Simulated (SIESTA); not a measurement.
Here is a SIESTA 5.4.2 calculation.

SrMg.fdf

```
SystemName                      SrMg
SystemLabel                     SrMg
NumberOfSpecies                 2
NumberOfAtoms                   2
%block ChemicalSpeciesLabel
  1  38 Sr
  2  12 Mg
%endblock ChemicalSpeciesLabel
%include structure.fdf

%block kgrid.MonkhorstPack
    8   0   0  0.0
    0   8   0  0.0
    0   0   8  0.0
%endblock kgrid.MonkhorstPack
XC.Functional                   GGA
XC.Authors                      PBE
PAO.BasisSize                   DZP
PAO.EnergyShift                 0.003 Ry
Mesh.Cutoff                     800 Ry
OccupationFunction              FD
ElectronicTemperature           0.05 eV
MaxSCFIterations                120
SCF.MustConverge                false
SCF.Mixer.Method                Pulay
SCF.Mixer.Weight                0.25
SCF.Mixer.History               8
SCF.DM.Tolerance                5.0e-05
SCF.H.Tolerance                 1.0e-03 eV
WriteForces                     true
Charge.Mulliken                 end
%block PAO.Basis
  Sr 5
  n=4 0 2
    3.897 0.000
  n=5 0 2
    9.500 0.000
  n=4 1 2
    4.631 0.000
  n=5 1 1
    9.500
  n=4 2 1
    7.000
  Mg 4
  n=2 0 2
    2.604 0.000
  n=3 0 2
    8.245 0.000
  n=2 1 2
    2.943 0.000
  n=3 1 1
    8.245
%endblock PAO.Basis
```

Contents of structure.fdf:

```
LatticeConstant                 1.0 Ang
%block LatticeVectors
     2.0418069193     1.1788377745     5.5224155537
    -2.0418069193     1.1788377745     5.5224155537
     0.0000000000    -2.3576755490     5.5224155537
%endblock LatticeVectors
AtomicCoordinatesFormat         Fractional
%block AtomicCoordinatesAndAtomicSpecies
     0.5023910000     0.5062690000     0.4960870000  1  Sr
    -0.0105790000     0.0056650000    -0.0032710000  2  Mg
%endblock AtomicCoordinatesAndAtomicSpecies
```

Potentials or basis: PseudoDojo 0.4 standard (PBE files), DZP (energy shift 0.003 Ry; two zetas on semicore shells; d shell added on Sr).

Command:

```bash
$ siesta SrMg.fdf > SrMg.out 2>&1
```

(1) What does it give for the largest force?

(2) What does it give for the pressure?

(3) Predict the band gap on the k mesh.

Answers

(1) 0.161 eV/Å.

(2) 0.2 GPa.

(3) none (metal or under the smearing width).

Caveat: the basis of atomic orbitals isn't converged, which shifts pressures, moduli and gaps.

The PBE single point behind this (2 atoms in its input) took 55 s on one thread of Arm Neoverse V2. The host was shared, so the time is rough.
